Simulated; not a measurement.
# CHGaO (singlet): B2PLYP, RKS PBE0, RPA-PBE over vertical spin and charge gaps and displaced geometries, cc-pVDZ

How well do these functionals follow the top wave-function level for CHGaO (singlet) over vertical spin and charge gaps and displaced geometries?

Method: cc-pVDZ, all electrons in the functionals, frozen cores in the correlation of double hybrids and RPA; program: unnamed code, Gaussian basis.

Plan: B2PLYP, RKS PBE0, RPA-PBE, at charge 0, singlet; charge 0, triplet; charge 1, doublet; displaced geometry v1; displaced geometry v2 (not every functional at every point).

21 further runs of the same task are left out: 1 for a known fault of the program, 10 that didn't finish, 10 set aside as unsound or not needed.

**1. The system**

The geometry is a PBE0/def2-TZVP stationary point (not a proven minimum). No spin-orbit coupling is included. The filled d shell of Ga may be among the frozen orbitals whatever the setting's name suggests; the logs give the count.

4 atoms, charge 0, spin multiplicity 1.

Atoms are counted from 1 here; the program's logs count them from 0.

Bond lengths: C1–Ga2 1.936 Å, C1–H4 1.109 Å, Ga2–O3 1.649 Å. Angles: Ga2–C1–H4 107.7°, C1–Ga2–O3 171.8°.

No dispersion term is added.

The geometry shown and the zero of energy belong to the point charge 0, singlet. The yardstick, UCCSD(T), and other wave-function levels (R restricted, U unrestricted, valence and pair active spaces) come from earlier runs.

**2. B2PLYP, charge 0, singlet**

File in.yaml:

```yaml
crystal:
  periodic: [false, false, false]
  atoms:
    - {symbol: C, position_ang: [0.000000, -0.193350, 1.932421]}
    - {symbol: Ga, position_ang: [0.000000, 0.026530, 0.008907]}
    - {symbol: O, position_ang: [0.000000, -0.022016, -1.639859]}
    - {symbol: H, position_ang: [0.000000, 0.818238, 2.387069]}
basis:
  gaussian: {orbitals: cc-pVDZ}
magnetization: {spin_polarized: true, initial_magnetization: 0}
hamiltonian: {xc: {name: B2PLYP}}
correlation: {electrons: outside_noble_gas}
```

Command:

```console
> dft run in.yaml --threads 1 --pin off --events-out ev --progress --plain --max-ram 2393MiB
```

Log:

```text
Functional definition: B2PLYP
  name "B2PLYP"
  cite "Grimme, J. Chem. Phys. 124, 034108 (2006) doi:10.1063/1.2148954"
  cite "Becke, Phys. Rev. A 38, 3098 (1988) doi:10.1103/PhysRevA.38.3098"
  cite "Lee, Yang & Parr, Phys. Rev. B 37, 785 (1988) doi:10.1103/PhysRevB.37.785"
  parameter a = 0.53
  parameter c = 0.27
  exchange = (1 - a)*b88_x + a*exact_x
  correlation = (1 - c)*lyp_c + c*(mp2_os + mp2_ss)
631 factors; integrals over basis functions are off by at most 7.5e-4 eV
mean field evaluation 1: about -55446.0117 eV, gradient 4.3e1 eV
mean field evaluation 2: about -55446.0342 eV, gradient 4.3e1 eV
mean field evaluation 4: about -55453.0586 eV, gradient 1.3e1 eV
mean field evaluation 8: about -55454.4794 eV, gradient 6.9e-2 eV
mean field evaluation 16: about -55454.4834 eV, gradient 2.4e-4 eV
mean field evaluation 32: about -55454.2288 eV, gradient 4.4e0 eV
mean field evaluation 64: about -55376.9427 eV, gradient 8.0e1 eV
mean field evaluation 96: about -55428.5659 eV, gradient 3.3e1 eV
mean field -55454.95728334 eV, -2037.9320914427 hartree, gradient 2.3e-6 eV, S^2 0.813241; 8 other end points of the search recorded, 0 dependent functions left out
16 core orbitals not correlated: weight in the atoms' cores, before any rotation towards them, 0.659 or more for the frozen orbitals, at most 0.325 for the correlated occupied ones
reference -55454.95740933 eV, -2037.9320960728 hartree; 7, 7 occupied and 37, 37 virtual orbitals, 631 factors
second order -12.76374718 eV of doubles, -0.00000000 eV of singles
Total energy: -55458.40362107 eV, -2038.0587420183 hartree
```

Run time: 25 s. Hardware: 1 thread of Arm Neoverse N1, shared host.

From the report: ⟨S²⟩ of the determinant 0.813 (pure singlet: 0.00). The determinant is far from a pure spin state, so its energy mixes those of several spin states (harmless only where they are near-degenerate, as at dissociation).

**3. B2PLYP, charge 0, triplet**

Edit in.yaml of step 2 so:

```diff
@@ -9,3 +9,3 @@
   gaussian: {orbitals: cc-pVDZ}
-magnetization: {spin_polarized: true, initial_magnetization: 0}
+magnetization: {spin_polarized: true, initial_magnetization: 2}
 hamiltonian: {xc: {name: B2PLYP}}
```

Same command.

Log, cut to the lines that bear on the results:

```text
Functional definition: B2PLYP
  name "B2PLYP"
  cite "Grimme, J. Chem. Phys. 124, 034108 (2006) doi:10.1063/1.2148954"
  cite "Becke, Phys. Rev. A 38, 3098 (1988) doi:10.1103/PhysRevA.38.3098"
  cite "Lee, Yang & Parr, Phys. Rev. B 37, 785 (1988) doi:10.1103/PhysRevB.37.785"
[...]
631 factors; integrals over basis functions are off by at most 7.5e-4 eV
[...]
mean field -55455.19597714 eV, -2037.9408632781 hartree, gradient 6.2e-6 eV, S^2 2.041241; 4 other end points of the search recorded, 0 dependent functions left out
16 core orbitals not correlated: weight in the atoms' cores, before any rotation towards them, 0.604 or more for the frozen orbitals, at most 0.375 for the correlated occupied ones
reference -55455.19610400 eV, -2037.9408679401 hartree; 8, 6 occupied and 36, 38 virtual orbitals, 631 factors
second order -12.47041852 eV of doubles, -0.00000000 eV of singles
Total energy: -55458.56311700 eV, -2038.0646033857 hartree
```

It took 12 s on 1 thread of Arm Neoverse N1, shared host.

From the report: ⟨S²⟩ of the determinant 2.041 (pure triplet: 2.00).

From charge 0, singlet: -15.4 kJ/mol.

**4. B2PLYP, charge 1, doublet**

Edit in.yaml of step 3 so:

```diff
@@ -9,3 +9,4 @@
   gaussian: {orbitals: cc-pVDZ}
-magnetization: {spin_polarized: true, initial_magnetization: 2}
+total_charge: 1
+magnetization: {spin_polarized: true, initial_magnetization: 1}
 hamiltonian: {xc: {name: B2PLYP}}
```

The command is unchanged.

Log, cut to the lines that bear on the results:

```text
Functional definition: B2PLYP
  name "B2PLYP"
  cite "Grimme, J. Chem. Phys. 124, 034108 (2006) doi:10.1063/1.2148954"
  cite "Becke, Phys. Rev. A 38, 3098 (1988) doi:10.1103/PhysRevA.38.3098"
  cite "Lee, Yang & Parr, Phys. Rev. B 37, 785 (1988) doi:10.1103/PhysRevB.37.785"
[...]
631 factors; integrals over basis functions are off by at most 7.5e-4 eV
[...]
mean field -55446.33310744 eV, -2037.6151588242 hartree, gradient 9.0e-6 eV, S^2 1.741009; 8 other end points of the search recorded, 0 dependent functions left out
16 core orbitals not correlated, not the lowest: weight in the atoms' cores, before any rotation towards them, 0.655 or more for the frozen orbitals, at most 0.331 for the correlated occupied ones
reference -55446.33323471 eV, -2037.6151635009 hartree; 7, 6 occupied and 37, 38 virtual orbitals, 631 factors
second order -8.97658039 eV of doubles, -0.00000000 eV of singles
Total energy: -55448.75691141 eV, -2037.7042319771 hartree
```

Wall time 33 s (1 thread of Arm Neoverse N1, shared host).

From the report: ⟨S²⟩ of the determinant 1.741 (pure doublet: 0.75). The determinant is far from a pure spin state, so its energy mixes those of several spin states (harmless only where they are near-degenerate, as at dissociation).

From charge 0, singlet: +930.8 kJ/mol.

**5. B2PLYP, displaced geometry v1**

File in.yaml:

```yaml
crystal:
  periodic: [false, false, false]
  atoms:
    - {symbol: C, position_ang: [-0.006480, -0.188745, 1.949253]}
    - {symbol: Ga, position_ang: [-0.007314, 0.014992, 0.014586]}
    - {symbol: O, position_ang: [0.040650, 0.025756, -1.676793]}
    - {symbol: H, position_ang: [-0.062126, 0.803196, 2.379937]}
basis:
  gaussian: {orbitals: cc-pVDZ}
magnetization: {spin_polarized: true, initial_magnetization: 0}
hamiltonian: {xc: {name: B2PLYP}}
correlation: {electrons: outside_noble_gas}
```

The command is unchanged.

Log, cut to the lines that bear on the results:

```text
Functional definition: B2PLYP
  name "B2PLYP"
  cite "Grimme, J. Chem. Phys. 124, 034108 (2006) doi:10.1063/1.2148954"
  cite "Becke, Phys. Rev. A 38, 3098 (1988) doi:10.1103/PhysRevA.38.3098"
  cite "Lee, Yang & Parr, Phys. Rev. B 37, 785 (1988) doi:10.1103/PhysRevB.37.785"
[...]
631 factors; integrals over basis functions are off by at most 6.5e-4 eV
[...]
mean field -55454.92521429 eV, -2037.9309129268 hartree, gradient 4.4e-6 eV, S^2 0.823370; 8 other end points of the search recorded, 0 dependent functions left out
16 core orbitals not correlated: weight in the atoms' cores, before any rotation towards them, 0.698 or more for the frozen orbitals, at most 0.287 for the correlated occupied ones
reference -55454.92534003 eV, -2037.9309175476 hartree; 7, 7 occupied and 37, 37 virtual orbitals, 631 factors
second order -12.92703047 eV of doubles, -0.00000000 eV of singles
Total energy: -55458.41563825 eV, -2038.0591836416 hartree
```

Run time: 25 s. Hardware: 1 thread of Arm Neoverse N1, shared host.

From the report: ⟨S²⟩ of the determinant 0.823 (pure singlet: 0.00). The determinant is far from a pure spin state, so its energy mixes those of several spin states (harmless only where they are near-degenerate, as at dissociation).

From charge 0, singlet: -1.2 kJ/mol.

**6. B2PLYP, displaced geometry v2**

File in.yaml:

```yaml
crystal:
  periodic: [false, false, false]
  atoms:
    - {symbol: C, position_ang: [0.130774, -0.194556, 1.923460]}
    - {symbol: Ga, position_ang: [-0.034101, 0.033698, 0.011540]}
    - {symbol: O, position_ang: [0.042520, -0.047272, -1.645406]}
    - {symbol: H, position_ang: [0.125628, 0.737712, 2.399736]}
basis:
  gaussian: {orbitals: cc-pVDZ}
magnetization: {spin_polarized: true, initial_magnetization: 0}
hamiltonian: {xc: {name: B2PLYP}}
correlation: {electrons: outside_noble_gas}
```

The command is unchanged.

Log, cut to the lines that bear on the results:

```text
Functional definition: B2PLYP
  name "B2PLYP"
  cite "Grimme, J. Chem. Phys. 124, 034108 (2006) doi:10.1063/1.2148954"
  cite "Becke, Phys. Rev. A 38, 3098 (1988) doi:10.1103/PhysRevA.38.3098"
  cite "Lee, Yang & Parr, Phys. Rev. B 37, 785 (1988) doi:10.1103/PhysRevB.37.785"
[...]
631 factors; integrals over basis functions are off by at most 4.9e-4 eV
[...]
mean field -55454.90291140 eV, -2037.9300933108 hartree, gradient 9.9e-6 eV, S^2 0.837174; 6 other end points of the search recorded, 0 dependent functions left out
16 core orbitals not correlated: weight in the atoms' cores, before any rotation towards them, 0.659 or more for the frozen orbitals, at most 0.326 for the correlated occupied ones
reference -55454.90303755 eV, -2037.9300979467 hartree; 7, 7 occupied and 37, 37 virtual orbitals, 631 factors
second order -12.74843464 eV of doubles, -0.00000000 eV of singles
Total energy: -55458.34511490 eV, -2038.0565919563 hartree
```

Wall time 21 s (1 thread of Arm Neoverse N1, shared host).

From the report: ⟨S²⟩ of the determinant 0.837 (pure singlet: 0.00). The determinant is far from a pure spin state, so its energy mixes those of several spin states (harmless only where they are near-degenerate, as at dissociation).

From charge 0, singlet: +5.6 kJ/mol.

**7. RKS PBE0, charge 0, singlet**

File in.yaml:

```yaml
crystal:
  periodic: [false, false, false]
  atoms:
    - {symbol: C, position_ang: [0.000000, -0.193350, 1.932421]}
    - {symbol: Ga, position_ang: [0.000000, 0.026530, 0.008907]}
    - {symbol: O, position_ang: [0.000000, -0.022016, -1.639859]}
    - {symbol: H, position_ang: [0.000000, 0.818238, 2.387069]}
basis:
  gaussian: {orbitals: cc-pVDZ}
hamiltonian: {xc: {name: PBE0}}
```

Same command.

Log:

```text
Functional definition: PBE0
  name "PBE0"
  cite "Adamo & Barone, J. Chem. Phys. 110, 6158 (1999) doi:10.1063/1.478522"
  cite "Perdew, Burke & Ernzerhof, Phys. Rev. Lett. 77, 3865 (1996) doi:10.1103/PhysRevLett.77.3865"
  parent pbe
  parameter a = 0.25
  parameter kappa = 0.804
  parameter beta = 0.06672455060314922
  exchange = (1 - a)*pbe_x(kappa = kappa, mu = beta*pi^2/3) + a*exact_x
  correlation = pbe_c(beta = beta)
631 factors; integrals over basis functions are off by at most 7.5e-4 eV
mean field evaluation 1: about -55451.6275 eV, gradient 6.6e1 eV
mean field evaluation 2: about -55286.0840 eV, gradient 1.9e2 eV
mean field evaluation 4: about -55453.4155 eV, gradient 5.6e1 eV
mean field evaluation 8: about -55461.5073 eV, gradient 4.0e-1 eV
mean field evaluation 16: about -55461.5621 eV, gradient 2.4e-3 eV
mean field -55461.56212328 eV, -2038.1748148336 hartree, gradient 5.9e-5 eV, S^2 0.000000; 0 other end points of the search recorded, 0 dependent functions left out
reference -55461.56214833 eV, -2038.1748157542 hartree; 23, 23 occupied and 37, 37 virtual orbitals, 631 factors
Total energy: -55461.56214833 eV, -2038.1748157542 hartree
```

It took 2.5 s on 1 thread of Arm Neoverse N1, shared host.

[end of part 1 of 2]
